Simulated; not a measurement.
Write the native input for the program that does the following.

| Property | Result |
| --- | --- |
| Task | relaxation of cell and atoms |
| Functional | PBEsol |
| Potentials or basis | built-in PAW |
| Cutoff | 420 eV (not typed: the program's choice for these potentials) |
| k mesh | 10 × 10 × 10 |
| Occupations | fermi-dirac, width 0.05 eV |
| Spin | no spin polarisation |
| Target pressure | 5 GPa |
| Target pressure (GPa) | 5 |

ZrTaC2:

```
CELL_PARAMETERS angstrom
1.61628 0.93316 5.30647
-1.61628 0.93316 5.30647
0.00000 -1.86631 5.30647
ATOMIC_POSITIONS crystal
Ta 0.50000 0.50000 0.50000
Zr 0.00000 0.00000 0.00000
C 0.24528 0.24528 0.24528
C 0.75472 0.75472 0.75472
```

The cell comes from a database or a generator and needn't be the stable form of this composition.

One way to write it, as run:

input.yaml

```yaml
crystal:
  lattice:
    - [1.6162758821, 0.9331573156, 5.3064719008]
    - [-1.6162758821, 0.9331573156, 5.3064719008]
    - [0.0, -1.8663146312, 5.3064719008]
  atoms:
    - { symbol: Ta, position: [0.5, 0.5, 0.5] }
    - { symbol: Zr, position: [0.0, 0.0, 0.0] }
    - { symbol: C, position: [0.24527677, 0.24527677, 0.24527677] }
    - { symbol: C, position: [0.75472323, 0.75472323, 0.75472323] }
hamiltonian:
  xc: pbesol
  pseudopotentials: { kind: paw }
kpoints:
  mp_grid: { grid: [10, 10, 10] }
scf:
  occupations: { method: fermi_dirac, width: 0.05 }
output:
  forces: true
  stress: true
  eigenvalues: true
relax:
  f_tol: 0.01
  max_steps: 40
  cell: { stress_tol: 0.05, p_target: 5.0 }
```

Potentials or basis: built-in PAW.

Run with:

```console
$ dft run input.yaml --threads 2 --pin off --max-ram 5632MiB --backend cpu --events-out ev --progress --plain --runs-dir out
```

Results of the run:

The relaxed volume is 11.55 Å³/atom, the relaxed cell is a = 5.552 Å, b = 5.552 Å, c = 5.552 Å, α = 33.40°, β = 33.40°, γ = 33.40° and the space group after relaxing (to 0.05 Å) is R-3m (No. 166). The energy change on relaxing (the enthalpy is what falls) is -2.1 meV/atom, the ionic steps are 9 and the pressure after relaxing is 5.0 GPa. The band gap on the k mesh is none (metal or under the smearing width).

Caveat: the plane-wave basis is chosen anew once the cell has moved, so the energies of steps on either side of that aren't comparable; the PAW data sets come from PBE, with cores solved anew for the run's functional, which leaves a small shift of forces and pressure.

Wall time 26 s on 2 threads of Arm Neoverse V2 (shared host), peak memory 0.43 GiB.
